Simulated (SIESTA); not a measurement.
InCu under changes of volume

One of the cells (19.014 Å³/atom); the others are scaled copies at fixed shape and fractional positions:

```xyz
4
Lattice="4.2043 0.0000 0.0000 -2.1021 3.6410 0.0000 0.0000 0.0000 4.9683" Properties=species:S:1:pos:R:3 pbc="T T T"
In    2.1021    1.2137    3.7263
In    0.0000    2.4274    1.2421
Cu    0.0000    0.0000    0.0000
Cu    0.0000    0.0000    2.4842
```

The cell comes from a database or a generator and needn't be the stable form of this composition.

```yaml
Program: SIESTA 5.4.2
Functional: PBEsol
Potentials_or_basis: PseudoDojo 0.4 standard (PBEsol files)
Basis: DZP (energy shift 0.003 Ry; two zetas on semicore shells)
Grid_cutoff: 800 Ry
Energy_shift: 0.003 Ry
k_mesh: 7 × 7 × 6
Occupations: fermi-dirac, width 0.05 eV
Spin: no spin polarisation
```

```csv
volume (Å³/atom),energy over the lowest point (meV/atom),pressure (GPa)
17.523,6.92,3.8
17.895,?,?
18.268,0.00,-0.5
19.014,10.37,-3.7
19.387,20.55,-4.9
19.759,33.39,-6.0
```

Question: What does the run at 17.895 Å³/atom give?

Answer: Energy over the lowest point 0.99 meV/atom; pressure 1.5 GPa.

Worked out: A Birch-Murnaghan fit of order 3 (a polynomial in V^(-2/3)) to the other rows has its minimum at 18.16 Å³/atom with B0 = V·E''(V) = 94 GPa and B' = 6.4 at fixed shape and positions, which overstates the stiffness. It gives 0.97 meV/atom at 17.895 Å³/atom, against the run's 0.99, and -dE/dV = 1.4 GPa, against 1.5.

Energies are extrapolated to zero smearing.

Caveats: short orbitals over semicore shells can move pressures by several GPa; the basis of atomic orbitals isn't converged, which shifts pressures, moduli and gaps.

Run times: 6 timed runs behind this (PBEsol single point; inputs of 4 atoms) took 95 s to 1.8 min of wall time each (median 1.7 min), on one thread of AMD EPYC 9R45 (Zen 5). Launch command of the longest: `siesta < InCu.fdf > InCu.out 2>&1`. The hosts were shared, so the times are rough.
